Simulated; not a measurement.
# Ionising chlorine step by step, Cl to Cl¹⁶⁺

Aim: the successive ionisation energies of chlorine, each ion in the ground configuration that NIST lists, set against the tabulated values. The LB94 potential has no energy functional, so minus the highest eigenvalue is the estimate.

Program: a radial shooting solver on a logarithmic mesh, Libxc functionals. Level of theory: non-relativistic Kohn-Sham, LB94 model potential, spin-polarised, spherical densities, point nucleus; open shells are filled with parallel spins first. These are calculated values, not measurements, unless marked.

### 1 Starting point

* element: chlorine (Z = 17)
* charges: 0 to 16
* first configuration: [Ne] 3s2 3p5
* last configuration: 1s1

The outer shells:

Cl
```
[Ne] core
3s [↑↓]
3p [↑↓][↑↓][↑ ]
```

Cl¹⁶⁺
```
1s [↑ ]
```

LB94 adds a gradient term to the LDA potential that gives it a −1/r tail. It is a model potential with no energy functional, so Etot and Exc are not given.

### 2 Cl, [Ne] 3s2 3p5

Settings of this run:

```text
Z 17
configuration [Ne] 3s2 3p5
relativity non-relativistic
functional lda,pw
model_potential LB94
spin polarised
nucleus point
```

### 3 Cl⁺, [Ne] 3s2 3p4

Settings of this run:

```text
Z 17
configuration [Ne] 3s2 3p4
relativity non-relativistic
functional lda,pw
model_potential LB94
spin polarised
nucleus point
```

### 4 Cl²⁺, [Ne] 3s2 3p3

Settings of this run:

```text
Z 17
configuration [Ne] 3s2 3p3 4s0 3d0
relativity non-relativistic
functional lda,pw
model_potential LB94
spin polarised
nucleus point
```

### 5 Cl³⁺, [Ne] 3s2 3p2

Settings of this run:

```text
Z 17
configuration [Ne] 3s2 3p2 4s0 3d0
relativity non-relativistic
functional lda,pw
model_potential LB94
spin polarised
nucleus point
```

### 6 Cl⁴⁺, [Ne] 3s2 3p1

Settings of this run:

```text
Z 17
configuration [Ne] 3s2 3p1
relativity non-relativistic
functional lda,pw
model_potential LB94
spin polarised
nucleus point
```

### 7 Cl⁵⁺, [Ne] 3s2

Settings of this run:

```text
Z 17
configuration [Ne] 3s2
relativity non-relativistic
functional lda,pw
model_potential LB94
spin polarised
nucleus point
```

### 8 Cl⁶⁺, [Ne] 3s1

Changes since step 7:

```diff
@@ -1,3 +1,3 @@
 Z 17
-configuration [Ne] 3s2
+configuration [Ne] 3s1
 relativity non-relativistic
```

### 9 Cl⁷⁺, [Ne]

Changes since step 8:

```diff
@@ -1,3 +1,3 @@
 Z 17
-configuration [Ne] 3s1
+configuration [Ne]
 relativity non-relativistic
```

### 10 Cl⁸⁺, [He] 2s2 2p5

Changes since step 9:

```diff
@@ -1,3 +1,3 @@
 Z 17
-configuration [Ne]
+configuration [He] 2s2 2p5 3s0 3p0
 relativity non-relativistic
```

### 11 Cl⁹⁺, [He] 2s2 2p4

Settings of this run:

```text
Z 17
configuration [He] 2s2 2p4
relativity non-relativistic
functional lda,pw
model_potential LB94
spin polarised
nucleus point
```

### 12 Cl¹⁰⁺, [He] 2s2 2p3

Settings of this run:

```text
Z 17
configuration [He] 2s2 2p3 3s0 3p0
relativity non-relativistic
functional lda,pw
model_potential LB94
spin polarised
nucleus point
```

### 13 Cl¹¹⁺, [He] 2s2 2p2

Settings of this run:

```text
Z 17
configuration [He] 2s2 2p2
relativity non-relativistic
functional lda,pw
model_potential LB94
spin polarised
nucleus point
```

### 14 Cl¹²⁺, [He] 2s2 2p1

Settings of this run:

```text
Z 17
configuration [He] 2s2 2p1 3s0 3p0
relativity non-relativistic
functional lda,pw
model_potential LB94
spin polarised
nucleus point
```

### 15 Cl¹³⁺, [He] 2s2

Settings of this run:

```text
Z 17
configuration [He] 2s2
relativity non-relativistic
functional lda,pw
model_potential LB94
spin polarised
nucleus point
```

### 16 Cl¹⁴⁺, [He] 2s1

Changes since step 15:

```diff
@@ -1,3 +1,3 @@
 Z 17
-configuration [He] 2s2
+configuration [He] 2s1
 relativity non-relativistic
```

### 17 Cl¹⁵⁺, [He]

Settings of this run:

```text
Z 17
configuration [He] 2s0 2p0
relativity non-relativistic
functional lda,pw
model_potential LB94
spin polarised
nucleus point
```

### 18 Cl¹⁶⁺, 1s1

Settings of this run:

```text
Z 17
configuration 1s1
relativity non-relativistic
functional lda,pw
model_potential LB94
spin polarised
nucleus point
```

What does the calculation give? Wanted: for each run, species; configuration; −ε(HOMO); NIST; error.

**Answer**, as computed:

| species | configuration | −ε(HOMO) (eV) | NIST (eV) | error (%) |
| --- | --- | --- | --- | --- |
| Cl | [Ne] 3s2 3p5 | 13.368 | 12.968 (exp.) | +3.1 |
| Cl⁺ | [Ne] 3s2 3p4 | 24.489 | 23.814 (exp.) | +2.8 |
| Cl²⁺ | [Ne] 3s2 3p3 | 38.583 | 39.8 (semi-emp.) | -3.1 |
| Cl³⁺ | [Ne] 3s2 3p2 | 52.381 | 53.2 (semi-emp.) | -1.6 |
| Cl⁴⁺ | [Ne] 3s2 3p1 | 67.261 | 67.7 (semi-emp.) | -0.6 |
| Cl⁵⁺ | [Ne] 3s2 | 97.519 | 96.94 (semi-emp.) | +0.6 |
| Cl⁶⁺ | [Ne] 3s1 | 115.78 | 114.20 (exp.) | +1.4 |
| Cl⁷⁺ | [Ne] | 342.32 | 348.31 (exp.) | -1.7 |
| Cl⁸⁺ | [He] 2s2 2p5 | 395.10 | 400.85 (exp.) | -1.4 |
| Cl⁹⁺ | [He] 2s2 2p4 | 449.79 | 456.7 (semi-emp.) | -1.5 |
| Cl¹⁰⁺ | [He] 2s2 2p3 | 521.59 | 530.0 (semi-emp.) | -1.6 |
| Cl¹¹⁺ | [He] 2s2 2p2 | 583.35 | 591.6 (semi-emp.) | -1.4 |
| Cl¹²⁺ | [He] 2s2 2p1 | 646.77 | 656.3 (semi-emp.) | -1.5 |
| Cl¹³⁺ | [He] 2s2 | 740.50 | 750.2 (semi-emp.) | -1.3 |
| Cl¹⁴⁺ | [He] 2s1 | 802.97 | 809.20 (theory) | -0.8 |
| Cl¹⁵⁺ | [He] | 3611.5 | 3658.3 (theory) | -1.3 |
| Cl¹⁶⁺ | 1s1 | 3892.9 | 3946.3 (theory) | -1.4 |

What this shows: Reference values: NIST Atomic Spectra Database (exp. measured, semi-emp. semi-empirical, theory a theoretical value adopted there). The steepest step, after dividing by the final charge, comes at Cl¹⁵⁺ in [He], where the value goes from 802.97 to 3611.5 eV. There the highest level belongs to another shell. The eigenvalue estimates miss the measured or semi-empirical entries by -0.6 % in the signed mean; the largest miss is +3.1 % (Cl). Open shells are spherical and high-spin; term and fine-structure splittings are not resolved.

**Sources of the measured values.**

From NIST Atomic Spectra Database: ionisation energy of Cl 12.9676 eV; ionisation energy of Cl⁺ 23.8136 eV; ionisation energy of Cl⁶⁺ 114.201 eV; ionisation energy of Cl⁷⁺ 348.306 eV; ionisation energy of Cl⁸⁺ 400.851 eV.

Run times: 17 timed runs behind this took 0.03 to 5.5 s of wall time each (median 0.11 s), on one thread (processor not recorded).
